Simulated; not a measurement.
**Si: Sn on a Si site**

What does Sn on a Si site do to the electrons of Si (C2/m host)? The defect is relaxed in a supercell and its densities are compared with the perfect crystal's.

Method: DFT PBE, scalar-relativistic, plane waves, PAW.

**1. Starting point**

It takes space group C2/m (No. 12, monoclinic). Conventional cell: a = 13.829 Å, b = 3.846 Å, c = 6.333 Å, α = 90.00°, β = 96.77°, γ = 90.00°. Around Si (site symmetry m) lie 4 Si at 2.34 to 2.38 Å. Si (site symmetry m) is surrounded by 4 Si at 2.38 to 2.41 Å. Si (site symmetry m) is surrounded by 4 Si at 2.32 to 2.34 Å. Si (site symmetry m) is surrounded by 4 Si at 2.32 to 2.41 Å.

Coordinates:

```cif
data_structure
_symmetry_space_group_name_H-M 'P 1'
_symmetry_Int_Tables_number 1
_cell_length_a 7.6919
_cell_length_b 9.0158
_cell_length_c 10.0965
_cell_angle_alpha 92.520
_cell_angle_beta 100.980
_cell_angle_gamma 102.315
_cell_volume 668.92
loop_
_atom_site_label
_atom_site_type_symbol
_atom_site_fract_x
_atom_site_fract_y
_atom_site_fract_z
_atom_site_occupancy
Si1 Si 0.21849 0.49251 0.38145 1
Si2 Si 0.46849 0.99251 0.88145 1
Si3 Si 0.71849 0.49251 0.38145 1
Si4 Si 0.96849 0.99251 0.88145 1
Si5 Si 0.03151 0.00749 0.11855 1
Si6 Si 0.28151 0.50749 0.61855 1
Si7 Si 0.53151 0.00749 0.11855 1
Si8 Si 0.78151 0.50749 0.61855 1
Si9 Si 0.16335 0.88570 0.76770 1
Si10 Si 0.66335 0.88570 0.76770 1
Si11 Si 0.41335 0.38570 0.26770 1
Si12 Si 0.91335 0.38570 0.26770 1
Si13 Si 0.08665 0.61430 0.73230 1
Si14 Si 0.58665 0.61430 0.73230 1
Si15 Si 0.33665 0.11430 0.23230 1
Si16 Si 0.83665 0.11430 0.23230 1
Si17 Si 0.01433 0.24140 0.81591 1
Si18 Si 0.51433 0.24140 0.81591 1
Si19 Si 0.26433 0.74140 0.31591 1
Si20 Si 0.76433 0.74140 0.31591 1
Si21 Si 0.23567 0.25860 0.68409 1
Si22 Si 0.73567 0.25860 0.68409 1
Si23 Si 0.48567 0.75860 0.18409 1
Si24 Si 0.98567 0.75860 0.18409 1
Si25 Si 0.14639 0.01990 0.56568 1
Si26 Si 0.64639 0.01990 0.56568 1
Si27 Si 0.39639 0.51990 0.06568 1
Si28 Si 0.89639 0.51990 0.06568 1
Si29 Si 0.10361 0.48010 0.93432 1
Si30 Si 0.60361 0.48010 0.93432 1
Si31 Si 0.35361 0.98010 0.43432 1
Si32 Si 0.85361 0.98010 0.43432 1
```

The runs take a perfect supercell of 32 atoms; the defect goes to fractional position (0.218, 0.492, 0.382).

**2. The perfect supercell**

input.yaml reads:

```yaml
crystal:
  lattice:
    - [-1.0e-06, -7.691861, 0.0]
    - [6.1674, 1.922965, 6.288814]
    - [-7.661131, 1.922965, 6.288814]
  atoms:
    - { symbol: Si, position: [0.218491, 0.492512, 0.381452] }
    - { symbol: Si, position: [0.468491, 0.992512, 0.881452] }
    - { symbol: Si, position: [0.718491, 0.492512, 0.381452] }
    - { symbol: Si, position: [0.968491, 0.992512, 0.881452] }
    - { symbol: Si, position: [0.031509, 0.007488, 0.118548] }
    - { symbol: Si, position: [0.281509, 0.507488, 0.618548] }
    - { symbol: Si, position: [0.531509, 0.007488, 0.118548] }
    - { symbol: Si, position: [0.781509, 0.507488, 0.618548] }
    - { symbol: Si, position: [0.163349, 0.885698, 0.767698] }
    - { symbol: Si, position: [0.663349, 0.885698, 0.767698] }
    - { symbol: Si, position: [0.413349, 0.385698, 0.267698] }
    - { symbol: Si, position: [0.913349, 0.385698, 0.267698] }
    - { symbol: Si, position: [0.086651, 0.614302, 0.732302] }
    - { symbol: Si, position: [0.586651, 0.614302, 0.732302] }
    - { symbol: Si, position: [0.336651, 0.114302, 0.232302] }
    - { symbol: Si, position: [0.836651, 0.114302, 0.232302] }
    - { symbol: Si, position: [0.014327, 0.241397, 0.815911] }
    - { symbol: Si, position: [0.514327, 0.241397, 0.815911] }
    - { symbol: Si, position: [0.264327, 0.741397, 0.315911] }
    - { symbol: Si, position: [0.764327, 0.741397, 0.315911] }
    - { symbol: Si, position: [0.235673, 0.258603, 0.684089] }
    - { symbol: Si, position: [0.735673, 0.258603, 0.684089] }
    - { symbol: Si, position: [0.485673, 0.758603, 0.184089] }
    - { symbol: Si, position: [0.985673, 0.758603, 0.184089] }
    - { symbol: Si, position: [0.146394, 0.019898, 0.565679] }
    - { symbol: Si, position: [0.646394, 0.019898, 0.565679] }
    - { symbol: Si, position: [0.396394, 0.519898, 0.065679] }
    - { symbol: Si, position: [0.896394, 0.519898, 0.065679] }
    - { symbol: Si, position: [0.103606, 0.480102, 0.934321] }
    - { symbol: Si, position: [0.603606, 0.480102, 0.934321] }
    - { symbol: Si, position: [0.353606, 0.980102, 0.434321] }
    - { symbol: Si, position: [0.853606, 0.980102, 0.434321] }
basis:
  ecutwfc: 420
  fft_grid_basis: typed
kpoints:
  mp_grid: { grid: [2, 2, 1] }
hamiltonian:
  xc: pbe
  pseudopotentials: { kind: paw }
scf:
  occupations: { method: gaussian, width: 0.05 }
output:
  forces: true
  stress: false
  eigenvalues: true
  bader: false
  write_density: true
  volumetric_format: npy
```

Command:

```console
dft run input.yaml --threads 4 --pin off --max-ram 10240MiB --backend cpu --events-out ev --progress --plain --runs-dir out
```

The program printed, cut to the lines that bear on the results:

```text
Warning: RAYON_NUM_THREADS=4 ignored (pool sized by the plan → 4); use --threads N
[...]
Pseudopotentials: kind: paw
Pseudopotential: Si, paw, valence charge 4, recommended cutoff 420 eV (normal), Si.paw
Functional definition: PBE
[...]
Crystal: 32 atoms, lattice volume = 668.923 Å³
Basis set: ecut = 420 eV, 13067 PW (Γ), exchange–correlation on 108×128×144 points (8 copies of the dense FFT grid, shifted against one another)
Bands: 96, of which v1, the nominal top of the filled ones, is band 64 counted from 1 (63 counted from 0)
Symmetry: 8 space group operations
Space group: C2/m (ITA 12), of the structure as read, at distance tolerance 8.7e-5 Å
k-points: 4
[...]
SCF iter   7: F=-20342.882565 eV  HF=-20342.882565 eV  |F-HF|=3.62e-9  |Δ(HF+E_count)|=   1.77e-7  Δρ=7.72e-7  dr2=8.41e-9  ethr=7.81e-11  ⟨swp⟩=10.5  Hψ=1358  notcnv=0
[...]
SCF converged after 7 iterations
Free energy (F): -20342.882565 eV
[...]
E sigma→0 (E₀):  -20342.882558 eV
Entropy (-TS):   -0.000013 eV (-0.000 meV/atom)
Fermi energy:    6.127522 eV
[...]
--- Forces (eV/Å), atoms counted from 1 ---
  atom   1  Si    -0.06081520     0.03558335     0.04783416
  atom   2  Si    -0.06081520     0.03558335     0.04783416
  atom   3  Si    -0.06081520     0.03558335     0.04783416
  atom   4  Si    -0.06081520     0.03558335     0.04783416
  atom   5  Si     0.06081520    -0.03558335    -0.04783416
  atom   6  Si     0.06081520    -0.03558335    -0.04783416
  atom   7  Si     0.06081520    -0.03558335    -0.04783416
  atom   8  Si     0.06081520    -0.03558335    -0.04783416
[...]
--- Band table (eV) ---
[...]
```

It took 3.9 s on 4 threads of Arm Neoverse V2, shared host; peak memory 1.6 GiB.

(Continued in part 2 of 4.)
